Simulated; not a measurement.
# Ga3SbAs2: properties of a relaxed candidate, part 3 of 4

The task, for Ga3SbAs2: compute bands, density of states and charges and fit an equation of state.

DFT PBE, scalar-relativistic, plane waves, PAW. Earlier steps stand in the parts before.

## (5) Point at V/V0 = 1.03

input.yaml

```yaml
crystal:
  lattice:
    - [-2.1085149615, 2.1085149615, 8.9433750519]
    - [2.1085149615, -2.1085149615, 8.9433750519]
    - [2.1085149615, 2.1085149615, -8.9433750519]
  atoms:
    - { symbol: Ga, position: [0.8411613079, 0.8411613079, 0.0] }
    - { symbol: Ga, position: [0.5, 0.5, 0.0] }
    - { symbol: Ga, position: [0.1588386921, 0.1588386921, 0.0] }
    - { symbol: Sb, position: [0.25, 0.75, 0.5] }
    - { symbol: As, position: [0.5793807788, 0.0793807788, 0.5] }
    - { symbol: As, position: [0.9206192212, 0.4206192212, 0.5] }
basis:
  ecutwfc: 420
kpoints:
  mp_grid: { grid: [12, 12, 12] }
hamiltonian:
  xc: pbe
scf:
  occupations: { method: gaussian, width: 0.1 }
output:
  forces: true
  stress: true
  eigenvalues: true
  write_density: true
  write_potential: true
  elf: true
  volumetric_format: npy
relax:
  adjacent_minimum: "off"
  f_tol: 0.01
  max_steps: 30
  cell: { stress_tol: 0.1, fix: [volume] }
```

Run with:

```
dft run input.yaml --threads 1 --pin off --max-ram 2560MiB --backend cpu --events-out ev --progress --plain --runs-dir out
```

What it wrote:

```text
Warning: RAYON_NUM_THREADS=1 ignored (pool sized by the plan → 1); use --threads N
basis.fft_grid_basis auto: the FFT boxes are laid along the combinations [[1, -1, 0], [0, 1, 0], [1, 0, 1]] of the cell's own vectors, 5.964, 9.427 and 4.217 Å long. The dense box has 40×64×30 points. Along the cell's own vectors, as sized, it would have 64×64×64, 3.41 times as many. Of the 8 symmetry operations that the crystal satisfies within crystal.symmetry.tolerance (time reversal apart; of a slab, those that keep its plane) the dense box along the cell's own vectors carries 8, and the one as laid loses 7 of those. basis.fft_grid_basis: typed keeps the cell's own vectors: state it where this run's energies or levels are differenced outside the engine with another run's, or held beside a run that keeps those vectors. Those combinations have planes normal to reciprocal vector 3, as the cell's own vectors have. Each planar average written beside output.write_density, output.write_potential has a row for each plane of the box: 30. The volumetric files lie along those combinations, not along the cell's own vectors: a cube or XSF file states them, and fields.json those of NumPy files.
Engine: dft, aarch64-unknown-linux-gnu
Pseudopotentials: kind: paw
Pseudopotential: Ga, paw, valence charge 13, recommended cutoff 420 eV (normal), Ga.paw
Pseudopotential: Sb, paw, valence charge 15, recommended cutoff 420 eV (normal), Sb.paw
Pseudopotential: As, paw, valence charge 15, recommended cutoff 420 eV (normal), As.paw
Functional definition: PBE
  parameter kappa = 0.804
  parameter beta = 0.06672455060314922
  exchange = pbe_x(kappa = kappa, mu = beta*pi^2/3)
  correlation = pbe_c(beta = beta)
Crystal: 6 atoms, lattice volume = 159.043 Å³
Basis set: ecut = 420 eV, 3097 PW (Γ), FFT grids on a1−a2, a2, a1+a3, exchange–correlation on 80×128×60 points (8 copies of the dense FFT grid, shifted against one another)
Bands: 51, of which v1, the nominal top of the filled ones, is band 42 counted from 1 (41 counted from 0)
Symmetry: 8 space group operations
Space group: I-4m2 (ITA 119), of the structure as read, at distance tolerance 5.4e-5 Å
k-points: 163 of 1728 (time reversal used)
Non-local potential: Ga, projectors of the file, l = 0: 2, l = 1: 2, l = 2: 3, l = 3: 1
Non-local potential: Sb, projectors of the file, l = 0: 2, l = 1: 2, l = 2: 2, l = 3: 2
Non-local potential: As, projectors of the file, l = 0: 2, l = 1: 2, l = 2: 3, l = 3: 1
PAW form: soft (Blöchl's): semilocal exchange-correlation on the pseudo side does not see the compensation charge
PAW one-centre angular grid: Ga, 590 points (default); XC on 64 Gauss nodes
PAW one-centre angular grid: Sb, 590 points (default); XC on 64 Gauss nodes
PAW one-centre angular grid: As, 590 points (default); XC on 64 Gauss nodes
Initial density: superposition of atomic densities (neutral atoms: chi_scale 0, normalization atom), corrected by the library's trained network
Initial wavefunctions: pseudopotential atomic-orbital guess
Functional: x = pbe(κ = 0.804, μ = 0.2195149727645171), c = pbe(β = 0.06672455060314922)
SCF iter   1: F=—  HF=-27547.390831 eV  |F-HF|=—  |Δ(HF+E_count)|=         —  Δρ=1.91e-3  dr2=1.15e-2  ethr=1.77e-3  ⟨swp⟩=7.0  Hψ=30941  notcnv=0  defer=6
preconditioner: auto → Resta (q_TF=auto, 2.453 Å⁻¹)  ε∞=3.4  [insulator: Δε(μ)=0.206 eV  Ē_g=14.054 eV  σ=0.100 eV  W_gap=0.83  n_scr=42 (ndim 8)  ℏωp=21.6 eV  f_vac=0.108  D(μ)=0.04/eV (n_scr^D=0)  ε∞_Penn≈3.4]
SCF iter   2: F=—  HF=-27547.385599 eV  |F-HF|=—  |Δ(HF+E_count)|=   5.23e-3  Δρ=1.01e-3  dr2=2.57e-3  ethr=1.36e-5  ⟨swp⟩=2.0  Hψ=13947  notcnv=0  defer=7
SCF iter   3: F=—  HF=-27547.385313 eV  |F-HF|=—  |Δ(HF+E_count)|=   2.86e-4  Δρ=4.89e-4  dr2=5.16e-4  ethr=3.06e-6  ⟨swp⟩=2.0  Hψ=12237  notcnv=0  defer=7
SCF iter   4: F=—  HF=-27547.385218 eV  |F-HF|=—  |Δ(HF+E_count)|=   9.52e-5  Δρ=1.89e-4  dr2=1.01e-4  ethr=6.14e-7  ⟨swp⟩=2.0  Hψ=12242  notcnv=0  defer=7
SCF iter   5: F=—  HF=-27547.385275 eV  |F-HF|=—  |Δ(HF+E_count)|=   5.68e-5  Δρ=6.56e-5  dr2=1.47e-5  ethr=1.20e-7  ⟨swp⟩=2.0  Hψ=9761  notcnv=0  defer=7
SCF iter   6: F=—  HF=-27547.385323 eV  |F-HF|=—  |Δ(HF+E_count)|=   4.78e-5  Δρ=2.56e-5  dr2=9.63e-7  ethr=1.75e-8  ⟨swp⟩=2.0  Hψ=9797  notcnv=0  defer=7
SCF iter   7: F=-27547.385325 eV  HF=-27547.385325 eV  |F-HF|=1.44e-7  |Δ(HF+E_count)|=   1.88e-6  Δρ=7.97e-6  dr2=8.77e-8  ethr=1.19e-10  ⟨swp⟩=11.7  Hψ=62223  notcnv=0
SCF 1 converged in 7 iterations: F = -27547.385325 eV  dr2 = 8.77e-8
relax step   1: F+E_penalty+E_count = -27547.38532473 eV  Δ(F+E_penalty+E_count) = +0.000e0 eV  max|allowed force component| = 1.311e-2 eV/Å  Δτ_max = 0.0000 Å  P = -1.485 GPa  Ω = 159.043 Å³  fix = [volume]  reactions: volume -1.485 GPa  (7 SCF iters, dr2 threshold 1.00e-7 eV, accepted)
Initial density: handed on by an earlier stage of this run
Initial wavefunctions: those handed on with the density
iter 1 solved again at ethr=2.36e-8 eV; its pass at ethr=3.10e-3 eV (dr2=1.98e-5 eV) is discarded
SCF iter   1: F=—  HF=-27547.385296 eV  |F-HF|=—  |Δ(HF+E_count)|=         —  Δρ=2.08e-4  dr2=1.99e-5  ethr=2.36e-8  ⟨swp⟩=2.0  Hψ=29491  notcnv=0
preconditioner: auto → Resta (q_TF=auto, 2.453 Å⁻¹)  ε∞=3.4  [insulator: Δε(μ)=0.202 eV  Ē_g=14.045 eV  σ=0.100 eV  W_gap=0.83  n_scr=42 (ndim 8)  ℏωp=21.6 eV  f_vac=0.100  D(μ)=0.04/eV (n_scr^D=0)  ε∞_Penn≈3.4]
SCF iter   2: F=—  HF=-27547.385296 eV  |F-HF|=—  |Δ(HF+E_count)|=   2.97e-7  Δρ=1.05e-4  dr2=5.47e-6  ethr=2.36e-8  ⟨swp⟩=1.0  Hψ=8313  notcnv=0
SCF iter   3: F=—  HF=-27547.385327 eV  |F-HF|=—  |Δ(HF+E_count)|=   3.10e-5  Δρ=9.49e-6  dr2=2.36e-7  ethr=6.51e-9  ⟨swp⟩=2.0  Hψ=10368  notcnv=0
SCF iter   4: F=—  HF=-27547.385327 eV  |F-HF|=—  |Δ(HF+E_count)|=   6.36e-8  Δρ=3.50e-6  dr2=3.13e-8  ethr=2.81e-10  ⟨swp⟩=2.0  Hψ=15160  notcnv=0
SCF iter   5: F=-27547.385327 eV  HF=-27547.385327 eV  |F-HF|=1.23e-9  |Δ(HF+E_count)|=   5.64e-9  Δρ=1.30e-6  dr2=3.42e-9  ethr=1.28e-11  ⟨swp⟩=8.0  Hψ=48300  notcnv=0
SCF 2 converged in 5 iterations: F = -27547.385327 eV  dr2 = 3.42e-9
relax step   2: F+E_penalty+E_count = -27547.38532712 eV  Δ(F+E_penalty+E_count) = -2.383e-6 eV  max|allowed force component| = 1.134e-2 eV/Å  Δτ_max = 0.0029 Å  P = -1.481 GPa  Ω = 159.043 Å³  energy of the carried Pulay correction = +2.110e-17 eV  fix = [volume]  reactions: volume -1.481 GPa  (5 SCF iters, dr2 threshold 1.07e-8 eV, accepted)
iter 1 solved again at ethr=5.61e-9 eV; its pass at ethr=3.10e-3 eV (dr2=4.71e-6 eV) is discarded
SCF iter   1: F=—  HF=-27547.385342 eV  |F-HF|=—  |Δ(HF+E_count)|=         —  Δρ=1.02e-4  dr2=4.73e-6  ethr=5.61e-9  ⟨swp⟩=2.0  Hψ=29494  notcnv=0
preconditioner: auto → Resta (q_TF=auto, 2.453 Å⁻¹)  ε∞=3.4  [insulator: Δε(μ)=0.200 eV  Ē_g=14.044 eV  σ=0.100 eV  W_gap=0.83  n_scr=42 (ndim 8)  ℏωp=21.6 eV  f_vac=0.100  D(μ)=0.04/eV (n_scr^D=0)  ε∞_Penn≈3.4]
SCF iter   2: F=—  HF=-27547.385344 eV  |F-HF|=—  |Δ(HF+E_count)|=   1.60e-6  Δρ=5.14e-5  dr2=1.28e-6  ethr=5.61e-9  ⟨swp⟩=1.0  Hψ=8313  notcnv=0
SCF iter   3: F=—  HF=-27547.385344 eV  |F-HF|=—  |Δ(HF+E_count)|=   8.09e-8  Δρ=4.55e-6  dr2=6.41e-8  ethr=1.53e-9  ⟨swp⟩=2.0  Hψ=10220  notcnv=0
SCF iter   4: F=—  HF=-27547.385344 eV  |F-HF|=—  |Δ(HF+E_count)|=   8.49e-9  Δρ=2.56e-6  dr2=1.55e-8  ethr=9.58e-12  ⟨swp⟩=8.0  Hψ=48586  notcnv=0
SCF iter   5: F=-27547.385344 eV  HF=-27547.385344 eV  |F-HF|=6.08e-10  |Δ(HF+E_count)|=   2.78e-9  Δρ=8.70e-7  dr2=1.08e-9  ethr=9.58e-12  ⟨swp⟩=7.4  Hψ=46395  notcnv=0
SCF 3 converged in 5 iterations: F = -27547.385344 eV  dr2 = 1.08e-9
relax step   3: F+E_penalty+E_count = -27547.38534376 eV  Δ(F+E_penalty+E_count) = -1.665e-5 eV  max|allowed force component| = 2.904e-4 eV/Å  Δτ_max = 0.0014 Å  P = -1.483 GPa  Ω = 159.043 Å³  energy of the carried Pulay correction = +2.110e-17 eV  fix = [volume]  reactions: volume -1.483 GPa  (5 SCF iters, dr2 threshold 8.04e-9 eV, accepted)
Initial wavefunctions: pseudopotential atomic-orbital guess (no wavefunctions were taken with the density)
iter 1 solved again at ethr=3.57e-7 eV; its pass at ethr=3.10e-3 eV (dr2=3.00e-4 eV) is discarded
SCF iter   1: F=—  HF=-27547.385311 eV  |F-HF|=—  |Δ(HF+E_count)|=         —  Δρ=3.51e-6  dr2=1.91e-8  ethr=3.57e-7  ⟨swp⟩=3.0  Hψ=49893  notcnv=0
eigensolver tolerance schedule: the retry pair's looser diagonalisation over-reported the residual by 15684.20 of it (diagonalisation noise at an unbounded share of the residual, at the tolerance the schedule requests for it); recorded, not acted on — ethr = c·dr2/N_el stays at c = 1.0e-1
SCF iter   2: F=—  HF=-27547.385344 eV  |F-HF|=—  |Δ(HF+E_count)|=   3.29e-5  Δρ=2.75e-6  dr2=1.18e-8  ethr=2.28e-11  ⟨swp⟩=3.4  Hψ=19904  notcnv=0
SCF iter   3: F=—  HF=-27547.385344 eV  |F-HF|=—  |Δ(HF+E_count)|=   6.41e-9  Δρ=1.36e-6  dr2=3.61e-9  ethr=1.41e-11  ⟨swp⟩=2.0  Hψ=10210  notcnv=0
SCF iter   4: F=—  HF=-27547.385344 eV  |F-HF|=—  |Δ(HF+E_count)|=  9.75e-10  Δρ=7.04e-7  dr2=8.68e-10  ethr=4.30e-12  ⟨swp⟩=2.0  Hψ=12709  notcnv=0
SCF iter   5: F=—  HF=-27547.385344 eV  |F-HF|=—  |Δ(HF+E_count)|=  6.91e-11  Δρ=3.46e-7  dr2=2.82e-10  ethr=1.03e-12  ⟨swp⟩=2.1  Hψ=12174  notcnv=0
SCF iter   6: F=-27547.385344 eV  HF=-27547.385344 eV  |F-HF|=7.28e-12  |Δ(HF+E_count)|=  6.91e-11  Δρ=5.12e-8  dr2=5.34e-12  ethr=1.00e-12  ⟨swp⟩=7.2  Hψ=40476  notcnv=0
SCF 4 converged in 6 iterations: F = -27547.385344 eV  dr2 = 5.34e-12
relax step   4: F+E_penalty+E_count = -27547.38534369 eV  Δ(F+E_penalty+E_count) = +7.450e-8 eV  max|allowed force component| = 2.920e-4 eV/Å  Δτ_max = 0.0000 Å  P = -1.483 GPa  Ω = 159.043 Å³  fix = [volume]  reactions: volume -1.483 GPa  stress off target by 2.18e-4 GPa on what of the cell is left free  SCF on the basis re-selected at this cell (its energy is not comparable with the rows above)  (6 SCF iters)
basis re-selected at this cell: Δ(F+E_penalty+E_count) = +7.450e-8 eV, ΔP = +0.000 GPa vs the last step (what re-selecting the basis moved, of the pressure what is left beyond the Pulay correction that the steps carried, after the strain that the cell walked since its last selection, with what the two solves' SCF thresholds leave and, on support functions, any second-order correction that the steps lacked; it is no measure of the basis error at this ecutwfc). This SCF's stress stands 2.18e-4 GPa from its target on what of the cell is left free (relax.cell.stress_tol is 1.00e-1 GPa) and its largest allowed force component is 2.92e-4 eV/Å (relax.f_tol is 1.00e-2 eV/Å): within both
SCF converged after 6 iterations
Free energy (F): -27547.385344 eV
Harris-Foulkes:  -27547.385344 eV  (|F-HF|=7.28e-12)
Internal energy: -27547.385149 eV  (E = F + TS)
E sigma→0 (E₀):  -27547.385246 eV
Entropy (-TS):   -0.000195 eV (-0.032 meV/atom)
Fermi energy:    7.198253 eV
--- Per-component energies (eV) ---
  E_band       = -957.722843
  E_kinetic    = 756.019673
  E_local      = -12141.137838  (includes V_loc(G=0)·N_el)
  E_nonlocal   = 295.479758
  E_hartree    = 5911.837361
  E_xc         = -501.273437
  E_vxc        = -424.860846  (∫ρ·V_xc dr)
  E_paw        = -14213.696226  (= ΣΔE_a)
  E_vpaw       = -1266.898185  (= ΣTr[D̂ρ^β])
  E_aug_tail   = -0.000322  (compensation charges beyond the density's cutoff)
  E_ewald      = -7654.614118
  E_smearing   = -0.000195  (= −TS)
  E_closure    = -0.000000  (closes the sum)
  Σ components = -27547.385344   (vs F -27547.385344, Δ=0.00e0)
--- Forces (eV/Å), atoms counted from 1 ---
  atom   1  Ga     0.00000000     0.00000000    -0.00013038
  atom   2  Ga     0.00000000    -0.00000000     0.00000000
  atom   3  Ga     0.00000000     0.00000000     0.00013038
  atom   4  Sb    -0.00000000     0.00000000     0.00000000
  atom   5  As    -0.00000000    -0.00000000    -0.00029196
  atom   6  As    -0.00000000    -0.00000000     0.00029196
  max |Σ_I F_I| component: 1.37e-16 eV/Å
--- Stress (GPa, compression-positive) ---
       -1.483109      -0.000000       0.000000
       -0.000000      -1.483109       0.000000
        0.000000       0.000000      -1.483436
  P = ⅓ Tr σ = -1.4832 GPa (-14.832 kbar)
--- Band table (eV; the first three rows and the last of 163) ---
  k-point 0: bands = ["-28.2151", "-28.2148", "-28.2113", "-28.2113", "-28.2078", "-28.2078", "-28.2077", "-28.2074", "-28.2028", "-28.2026", "-21.3267", "-21.3267", "-21.3244", "-21.3137", "-21.3039", "-7.8127", "-7.7582", "-7.7582", "-7.7347", "-7.7294", "-7.7069", "-7.7040", "-7.6828", "-7.6828", "-7.6726", "-7.6726", "-7.6505", "-7.6467", "-7.6408", "-7.6404", "-4.9029", "-3.7788", "-2.9052", "1.6945", "2.0104", "4.7662", "4.7662", "5.2497", "5.2497", "6.7131", "7.0052", "7.1188", "7.1188", "8.3728", "8.5119", "9.3004", "9.7169", "10.4230", "10.4230", "10.4638", "13.6253"]
  k-point 1: bands = ["-28.2150", "-28.2148", "-28.2113", "-28.2113", "-28.2078", "-28.2078", "-28.2077", "-28.2074", "-28.2028", "-28.2026", "-21.3268", "-21.3268", "-21.3237", "-21.3134", "-21.3041", "-7.8114", "-7.7640", "-7.7577", "-7.7317", "-7.7276", "-7.7052", "-7.7051", "-7.6852", "-7.6828", "-7.6738", "-7.6732", "-7.6494", "-7.6462", "-7.6414", "-7.6409", "-4.8161", "-3.7320", "-2.8368", "1.5950", "1.8894", "4.5421", "4.7010", "5.0587", "5.1092", "5.7314", "6.7230", "6.8063", "8.1139", "8.8546", "9.0284", "9.5976", "9.9692", "10.2373", "10.8269", "10.8901", "12.9391"]
  k-point 2: bands = ["-28.2148", "-28.2146", "-28.2114", "-28.2113", "-28.2080", "-28.2077", "-28.2077", "-28.2074", "-28.2027", "-28.2025", "-21.3272", "-21.3271", "-21.3219", "-21.3128", "-21.3046", "-7.8088", "-7.7763", "-7.7555", "-7.7285", "-7.7230", "-7.7081", "-7.7002", "-7.6899", "-7.6820", "-7.6765", "-7.6744", "-7.6469", "-7.6454", "-7.6428", "-7.6425", "-4.5641", "-3.6046", "-2.6419", "1.3527", "1.5809", "3.9717", "4.2433", "4.3162", "5.0958", "5.3740", "6.1310", "6.1914", "9.0048", "9.6488", "9.7481", "10.1452", "10.2169", "10.9422", "11.5115", "11.8471", "11.9599"]
  k-point 162: bands = ["-28.2151", "-28.2148", "-28.2113", "-28.2113", "-28.2078", "-28.2078", "-28.2077", "-28.2074", "-28.2028", "-28.2026", "-21.3267", "-21.3267", "-21.3244", "-21.3137", "-21.3039", "-7.8137", "-7.7580", "-7.7580", "-7.7297", "-7.7221", "-7.7187", "-7.7040", "-7.6848", "-7.6848", "-7.6707", "-7.6707", "-7.6502", "-7.6467", "-7.6410", "-7.6402", "-4.7597", "-4.1969", "-2.4369", "0.5787", "4.0600", "4.3722", "4.5619", "4.5619", "5.8654", "5.8654", "6.4871", "6.4871", "8.3658", "8.5103", "8.8714", "9.2810", "9.5212", "10.2151", "11.6333", "11.6333", "11.9778"]
--- Relaxed structure (3 steps of the walk, 3 accepted, 1 SCFs on fresh bases) ---
  F+E_penalty+E_count = -27547.38534369 eV   max|allowed force component| = 2.920e-4 eV/Å   (the final SCF, on the basis selected at the relaxed cell)
  cell:  # Å, volume = 159.0431 Å³
    - [-2.108501539632258, 2.108501539632258, 8.943488912076914]
    - [2.108501539632258, -2.108501539632258, 8.943488912076914]
    - [2.108501539632258, 2.108501539632258, -8.943488912076914]
  atoms:
    - { symbol: Ga, position: [0.841077244337759, 0.841077244337759, 6.744987382435464e-21] }
    - { symbol: Ga, position: [0.5000000000000001, 0.5000000000000001, -1.873513388666633e-21] }
    - { symbol: Ga, position: [0.15892275566224107, 0.15892275566224107, -1.0492014159767565e-20] }
    - { symbol: Sb, position: [0.25000000000000006, 0.75, 0.5] }
    - { symbol: As, position: [0.5794112562979709, 0.07941125629797079, 0.49999999999999994] }
    - { symbol: As, position: [0.9205887437020293, 0.4205887437020292, 0.5] }
```

Wall time 11 min (1 thread of Arm Neoverse V1, shared host); peak memory 1.1 GiB.

The steps of the relaxation:

| step | E - E(step 1) (eV/cell) | largest force component (eV/Å) | pressure (GPa) | volume (Å³) |
| --- | --- | --- | --- | --- |
| 1 | 0.0000 | 0.0131 | -1.49 | 159.04 |
| 2 | 0.0000 | 0.0113 | -1.48 | 159.04 |
| 3 | 0.0000 | 0.0003 | -1.48 | 159.04 |
| 4 | 0.0000 | 0.0003 | -1.48 | 159.04 |

Step 1 is the start. Step 4 repeats the geometry before it on a plane-wave basis chosen anew for that cell, so its energy need not be comparable with the rows above.

Lengths and angles in the start's conventional setting:

|  | before | after | change |
| --- | --- | --- | --- |
| a (Å) | 4.217 | 4.217 | 0.0 % |
| b (Å) | 4.217 | 4.217 | 0.0 % |
| c (Å) | 17.887 | 17.887 | 0.0 % |
| volume (Å³/atom) | 26.51 | 26.51 | 0.0 % |
| shortest distance (Å) | 2.542 | 2.542 | 0.0 % |
| space group (0.01 Å) | I-4m2 | I-4m2 | same |

Forces and stress were held to the start's 8 operations: a distortion of lower symmetry was not tested.

Axes a, b and c in the maps are those of this run's conventional cell (a, b, c = 4.217, 4.217, 17.887 Å).

Density in a lattice plane of the grid's cell (edges 4.22 and 17.89 Å, at 0.000 of the third edge), which holds Ga and Sb and As.

Ten even steps from ' ' (0.01 e/Å³) to '@' (52.38 e/Å³):
```
      ..    
      ::    
##          
            
            
            
            
      ::    
      ..    
@@          
            
            
            
            
      ==    
            
##          
            
            
            
```
Columns run along the first of these edges and rows up along the second, over one cell in 6 and 20 even steps from the bottom left corner. Atoms in the plane (fractional): Ga at (0.00, 0.84), Ga at (0.00, 0.50), Ga at (0.00, 0.16), Sb at (0.50, 0.25), As at (0.50, 0.58), As at (0.50, 0.92).

ELF in the same plane.

Values, 12 rows by 6 columns:
```
0.27 0.61 0.59 0.26 0.59 0.61
0.18 0.22 0.40 0.39 0.40 0.22
0.23 0.14 0.03 0.01 0.03 0.14
0.01 0.03 0.21 0.39 0.21 0.03
0.22 0.57 0.58 0.26 0.58 0.57
0.51 0.21 0.50 0.54 0.50 0.21
0.22 0.13 0.03 0.01 0.03 0.13
0.01 0.07 0.35 0.47 0.35 0.07
0.23 0.57 0.23 0.00 0.23 0.57
0.18 0.23 0.56 0.47 0.56 0.22
0.27 0.19 0.04 0.01 0.04 0.19
0.01 0.04 0.32 0.54 0.32 0.04
```
Columns run along the first of these edges and rows up along the second, over one cell in 6 and 12 even steps from the bottom left corner. Atoms in the plane (fractional): Ga at (0.00, 0.84), Ga at (0.00, 0.50), Ga at (0.00, 0.16), Sb at (0.50, 0.25), As at (0.50, 0.58), As at (0.50, 0.92).

Both are smooth fields of the valence electrons: close to the nuclei they are not physical.

The highest ELF values outside the cores: 0.78 on the As–Ga line, 1.2 Å from As; 0.71 on the Ga–Sb line, 1.3 Å from Ga.

(Continued in part 4 of 4.)
